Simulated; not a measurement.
# The scandium atom (doublet): density functionals in def2-TZVPP, part 2 of 2

Gaussian basis; def2-TZVPP, all electrons in the functionals, frozen cores in the correlation of double hybrids and RPA. The steps go on from the part before.

## 12. BHLYP (unrestricted)

The input, in.yaml:

```yaml
crystal:
  periodic: [false, false, false]
  atoms:
    - {symbol: Sc, position_ang: [0.000000, 0.000000, 0.000000]}
basis:
  gaussian: {orbitals: def2-TZVPP}
magnetization: {spin_polarized: true, initial_magnetization: 1}
hamiltonian: {xc: {name: BHLYP}}
```

The run is started by

```console
> dft run in.yaml --threads 1 --pin off --events-out ev --progress --plain --max-ram 3916MiB
```

Standard output:

```text
Functional definition: BHLYP
  name "BHLYP"
  cite "Becke, J. Chem. Phys. 98, 1372 (1993) doi:10.1063/1.464304"
  cite "Becke, Phys. Rev. A 38, 3098 (1988) doi:10.1103/PhysRevA.38.3098"
  cite "Lee, Yang & Parr, Phys. Rev. B 37, 785 (1988) doi:10.1103/PhysRevB.37.785"
  parameter a = 0.5
  exchange = (1 - a)*b88_x + a*exact_x
  correlation = lyp_c
593 factors; their error is unknown
mean field evaluation 1: about -20696.8163 eV, gradient 6.5e0 eV
mean field evaluation 2: about -20697.0546 eV, gradient 2.1e0 eV
mean field evaluation 4: about -20697.0941 eV, gradient 1.0e-1 eV
mean field evaluation 8: about -20697.3405 eV, gradient 1.9e-2 eV
mean field evaluation 16: about -20697.3501 eV, gradient 4.3e-3 eV
mean field evaluation 32: about -20697.3440 eV, gradient 1.4e-1 eV
mean field -20697.34885551 eV, -760.6135412731 hartree, gradient 5.2e-6 eV, S^2 0.758456; 5 other end points of the search recorded, 0 dependent functions left out
reference -20697.34894919 eV, -760.6135447159 hartree; 11, 10 occupied and 53, 54 virtual orbitals, 593 factors
Total energy: -20697.34894919 eV, -760.6135447159 hartree
```

Wall time 11 s (1 thread of Intel Xeon, shared host).

From the report: ⟨S²⟩ of the determinant 0.758 (pure doublet: 0.75).

## 13. CAM-B3LYP (unrestricted)

Changes to in.yaml since step 12:

```diff
@@ -7,2 +7,2 @@
 magnetization: {spin_polarized: true, initial_magnetization: 1}
-hamiltonian: {xc: {name: BHLYP}}
+hamiltonian: {xc: {name: CAM-B3LYP}}
```

The command is unchanged.

Standard output (excerpt; [...] marks lines left out):

```text
Functional definition: CAM-B3LYP
  name "CAM-B3LYP"
  cite "Yanai, Tew & Handy, Chem. Phys. Lett. 393, 51 (2004) doi:10.1016/j.cplett.2004.06.011"
  cite "Iikura, Tsuneda, Yanai & Hirao, J. Chem. Phys. 115, 3540 (2001) doi:10.1063/1.1383587"
  cite "Becke, Phys. Rev. A 38, 3098 (1988) doi:10.1103/PhysRevA.38.3098"
  cite "Lee, Yang & Parr, Phys. Rev. B 37, 785 (1988) doi:10.1103/PhysRevB.37.785"
  cite "Vosko, Wilk & Nusair, Can. J. Phys. 58, 1200 (1980) doi:10.1139/p80-159"
[...]
  # Exact exchange under (alpha + beta erf(omega r))/r, Becke's under what is left of 1/r.
[...]
542 factors; their error is unknown
130 factors; integrals over basis functions are off by at most 6.0e-4 eV
[...]
mean field -20698.08533975 eV, -760.6406065696 hartree, gradient 9.9e-6 eV, S^2 0.771014; 5 other end points of the search recorded, 0 dependent functions left out
reference -20698.08540836 eV, -760.6406090909 hartree; 11, 10 occupied and 53, 54 virtual orbitals, 542 factors
Total energy: -20698.08540836 eV, -760.6406090909 hartree
```

Run time: 7.5 s. Hardware: 1 thread of Intel Xeon, shared host.

From the report: ⟨S²⟩ of the determinant 0.771 (pure doublet: 0.75).

## 14. wB97X-V (unrestricted)

Changes to in.yaml since step 13:

```diff
@@ -7,2 +7,2 @@
 magnetization: {spin_polarized: true, initial_magnetization: 1}
-hamiltonian: {xc: {name: CAM-B3LYP}}
+hamiltonian: {xc: {name: wB97X-V}}
```

Same command.

Standard output (excerpt; [...] marks lines left out):

```text
Functional definition: wB97X-V
  name "wB97X-V"
  cite "Mardirossian & Head-Gordon, Phys. Chem. Chem. Phys. 16, 9904 (2014) doi:10.1039/C3CP54374A"
  cite "Becke, J. Chem. Phys. 107, 8554 (1997) doi:10.1063/1.475007"
  cite "Vydrov & Van Voorhis, J. Chem. Phys. 133, 244103 (2010) doi:10.1063/1.3521275"
[...]
      + integral(e_c_pw_opposite_spin*poly(b97_u_opposite, cos0, cos1)) + vv10(b, c)
518 factors; their error is unknown
110 factors; integrals over basis functions are off by at most 8.9e-5 eV
[...]
mean field -20694.17897344 eV, -760.4970502555 hartree, gradient 8.1e-6 eV, S^2 0.757589; 5 other end points of the search recorded, 0 dependent functions left out
reference -20694.17897226 eV, -760.4970502121 hartree; 11, 10 occupied and 53, 54 virtual orbitals, 518 factors
Total energy: -20694.17897226 eV, -760.4970502121 hartree
```

Run time: 22 s. Hardware: 1 thread of Intel Xeon, shared host; peak memory 0.25 GiB.

From the report: ⟨S²⟩ of the determinant 0.758 (pure doublet: 0.75).

## 15. wB97M-V (unrestricted)

Changes to in.yaml since step 14:

```diff
@@ -7,2 +7,3 @@
 magnetization: {spin_polarized: true, initial_magnetization: 1}
-hamiltonian: {xc: {name: wB97X-V}}
+hamiltonian: {xc: {name: wB97M-V}}
+output: {orbitals: {seedname: orbitals}}
```

The command is unchanged.

Standard output (excerpt; [...] marks lines left out):

```text
Functional definition: wB97M-V
  name "wB97M-V"
  cite "Mardirossian & Head-Gordon, J. Chem. Phys. 144, 214110 (2016) doi:10.1063/1.4952647"
  cite "Becke, J. Chem. Phys. 107, 8554 (1997) doi:10.1063/1.475007"
  cite "Vydrov & Van Voorhis, J. Chem. Phys. 133, 244103 (2010) doi:10.1063/1.3521275"
  # Of w^i u^j: cxij and so on, Table III.
[...]
  gx(w, u) = 1 - cx + cx01*u + cx10*w
  gss(w, u) = css00 + css04*u^4 + css10*w + css20*w^2 + css43*w^4*u^3
  gos(w, u) = cos00 + cos10*w + (cos20 + cos21*u)*w^2 + (cos60 + cos61*u)*w^6
[...]
      + integral(e_c_pw_mod_opposite_spin*gos(b97_w_opposite, b97_u_opposite)) + vv10(b, c)
491 factors; their error is unknown
110 factors; integrals over basis functions are off by at most 8.9e-5 eV
[...]
mean field -20696.19169859 eV, -760.5710165405 hartree, gradient 9.4e-6 eV, S^2 0.753712; 5 other end points of the search recorded, 0 dependent functions left out
reference -20696.19172660 eV, -760.5710175699 hartree; 11, 10 occupied and 53, 54 virtual orbitals, 491 factors
Total energy: -20696.19172660 eV, -760.5710175699 hartree
```

It took 43 s on 1 thread of Intel Xeon, shared host; peak memory 0.28 GiB.

From the report: ⟨S²⟩ of the determinant 0.754 (pure doublet: 0.75).

## 16. HSE06 (unrestricted)

Changes to in.yaml since step 15:

```diff
@@ -7,3 +7,2 @@
 magnetization: {spin_polarized: true, initial_magnetization: 1}
-hamiltonian: {xc: {name: wB97M-V}}
-output: {orbitals: {seedname: orbitals}}
+hamiltonian: {xc: {name: HSE06}}
```

The command is unchanged.

Standard output (excerpt; [...] marks lines left out):

```text
Functional definition: HSE06
  name "HSE06"
  cite "Heyd, Scuseria & Ernzerhof, J. Chem. Phys. 118, 8207 (2003) doi:10.1063/1.1564060"
  cite "Krukau, Vydrov, Izmaylov & Scuseria, J. Chem. Phys. 125, 224106 (2006) doi:10.1063/1.2404663"
  cite "Heyd & Scuseria, J. Chem. Phys. 120, 7274 (2004) doi:10.1063/1.1668634"
  cite "Ernzerhof & Perdew, J. Chem. Phys. 109, 3313 (1998) doi:10.1063/1.476928"
  cite "Perdew, Burke & Ernzerhof, Phys. Rev. Lett. 77, 3865 (1996) doi:10.1103/PhysRevLett.77.3865"
  parent pbe
[...]
  # The whole range is PBE's own exchange, as in plane waves. The composition of these papers is wPBEh.
[...]
542 factors; their error is unknown
41 factors; integrals over basis functions are off by at most 8.9e-5 eV
[...]
mean field -20691.82434187 eV, -760.4105191416 hartree, gradient 4.7e-6 eV, S^2 0.872364; 6 other end points of the search recorded, 0 dependent functions left out
reference -20691.82436672 eV, -760.4105200545 hartree; 11, 10 occupied and 53, 54 virtual orbitals, 542 factors
Total energy: -20691.82436672 eV, -760.4105200545 hartree
```

Run time: 13 s. Hardware: 1 thread of Intel Xeon, shared host.

From the report: ⟨S²⟩ of the determinant 0.872 (pure doublet: 0.75).

## 17. B2PLYP (unrestricted)

Changes to in.yaml since step 16:

```diff
@@ -7,2 +7,3 @@
 magnetization: {spin_polarized: true, initial_magnetization: 1}
-hamiltonian: {xc: {name: HSE06}}
+hamiltonian: {xc: {name: B2PLYP}}
+correlation: {electrons: outside_noble_gas}
```

Same command.

Standard output (excerpt; [...] marks lines left out):

```text
Functional definition: B2PLYP
  name "B2PLYP"
  cite "Grimme, J. Chem. Phys. 124, 034108 (2006) doi:10.1063/1.2148954"
  cite "Becke, Phys. Rev. A 38, 3098 (1988) doi:10.1103/PhysRevA.38.3098"
  cite "Lee, Yang & Parr, Phys. Rev. B 37, 785 (1988) doi:10.1103/PhysRevB.37.785"
[...]
430 factors; integrals over basis functions are off by at most 1.5e-4 eV
[...]
mean field -20690.85438322 eV, -760.3748738186 hartree, gradient 2.3e-6 eV, S^2 0.764465; 6 other end points of the search recorded, 0 dependent functions left out
9 core orbitals not correlated: weight in the atoms' cores, before any rotation towards them, 1.000 or more for the frozen orbitals, at most 0.000 for the correlated occupied ones
reference -20690.85446993 eV, -760.3748770052 hartree; 2, 1 occupied and 53, 54 virtual orbitals, 430 factors
second order -1.08276130 eV of doubles, -0.00000000 eV of singles
Total energy: -20691.14681549 eV, -760.3856205061 hartree
```

It took 13 s on 1 thread of Intel Xeon, shared host.

From the report: ⟨S²⟩ of the determinant 0.764 (pure doublet: 0.75).

## 18. PBE-QIDH (unrestricted)

Changes to in.yaml since step 17:

```diff
@@ -7,3 +7,3 @@
 magnetization: {spin_polarized: true, initial_magnetization: 1}
-hamiltonian: {xc: {name: B2PLYP}}
+hamiltonian: {xc: {name: PBE-QIDH}}
 correlation: {electrons: outside_noble_gas}
```

The command is unchanged.

Standard output (excerpt; [...] marks lines left out):

```text
Functional definition: PBE-QIDH
  name "PBE-QIDH"
  cite "Brémond, Sancho-García, Pérez-Jiménez & Adamo, J. Chem. Phys. 141, 031101 (2014) doi:10.1063/1.4890314"
  cite "Perdew, Burke & Ernzerhof, Phys. Rev. Lett. 77, 3865 (1996) doi:10.1103/PhysRevLett.77.3865"
[...]
430 factors; integrals over basis functions are off by at most 1.5e-4 eV
[...]
mean field -20686.63408011 eV, -760.2197805397 hartree, gradient 6.8e-6 eV, S^2 0.766708; 6 other end points of the search recorded, 0 dependent functions left out
9 core orbitals not correlated: weight in the atoms' cores, before any rotation towards them, 1.000 or more for the frozen orbitals, at most 0.000 for the correlated occupied ones
reference -20686.63408736 eV, -760.2197808064 hartree; 2, 1 occupied and 53, 54 virtual orbitals, 430 factors
second order -0.95822307 eV of doubles, -0.00000000 eV of singles
Total energy: -20686.95349505 eV, -760.2315188224 hartree
```

Wall time 13 s (1 thread of Intel Xeon, shared host).

From the report: ⟨S²⟩ of the determinant 0.767 (pure doublet: 0.75).

## 19. RPA-PBE

The input, in.yaml:

```yaml
crystal:
  periodic: [false, false, false]
  atoms:
    - {symbol: Sc, position_ang: [0.000000, 0.000000, 0.000000]}
basis:
  gaussian: {orbitals: def2-TZVPP}
magnetization: {spin_polarized: true, initial_magnetization: 1}
hamiltonian: {xc: {name: PBE}}
correlation: {method: rpa, electrons: outside_noble_gas}
```

Launched as before.

Standard output (excerpt; [...] marks lines left out):

```text
Functional definition: PBE
  name "PBE"
  cite "Perdew, Burke & Ernzerhof, Phys. Rev. Lett. 77, 3865 (1996) doi:10.1103/PhysRevLett.77.3865"
  parent pbe
[...]
430 factors; integrals over basis functions are off by at most 1.5e-4 eV
[...]
mean field -20690.97657998 eV, -760.3793644665 hartree, gradient 3.3e-6 eV, S^2 1.102273; 7 other end points of the search recorded, 0 dependent functions left out
9 core orbitals not correlated: weight in the atoms' cores, before any rotation towards them, 1.000 or more for the frozen orbitals, at most 0.000 for the correlated occupied ones
reference -20672.66044000 eV, -759.7062587374 hartree; 2, 1 occupied and 53, 54 virtual orbitals, 430 factors
Total energy: -20675.38575409 eV, -759.8064121831 hartree
```

Wall time 16 s (1 thread of Intel Xeon, shared host).

From the report: ⟨S²⟩ of the determinant 1.102 (pure doublet: 0.75).

## 20. Side by side

```csv
functional,energy (eV),⟨S²⟩,time
SPW92,-20643.9381,0.963,6.5 s
PBE,-20690.9766,1.102,12 s
BLYP,-20697.7020,1.017,12 s
revPBE,-20694.4055,1.171,11 s
r2SCAN,-20696.0469,1.252,30 s
B97M-V,-20691.7880,0.963,90 s
PBE0,-20692.0484,0.874,8 s
B3LYP,-20697.8172,0.824,7 s
r2SCANh,-20695.9778,1.170,18 s
r2SCAN0,-20695.9023,1.029,29 s
BHLYP,-20697.3489,0.758,11 s
CAM-B3LYP,-20698.0854,0.771,7.5 s
wB97X-V,-20694.1790,0.758,22 s
wB97M-V,-20696.1917,0.754,43 s
HSE06,-20691.8244,0.872,13 s
B2PLYP,-20691.1468,0.764,13 s
PBE-QIDH,-20686.9535,0.767,13 s
RPA-PBE,-20675.3858,1.102,16 s
```

Orbital levels of the runs that wrote orbitals: PBE HOMO -3.51, LUMO -3.00 eV; PBE0 HOMO -4.57, LUMO -1.74 eV; wB97M-V HOMO -6.18, LUMO 0.50 eV.

## 21. Outcome

What follows sums up all 2 parts.

| quantity | value |
| --- | --- |
| spread of total energies | 54.1 eV |
| quickest, slowest | SPW92 6.5 s, B97M-V 90 s |

In words: Total energies of different functionals can't be ranked; only differences within one functional count. These atomic energies are the zero for atomisation energies at the same level.
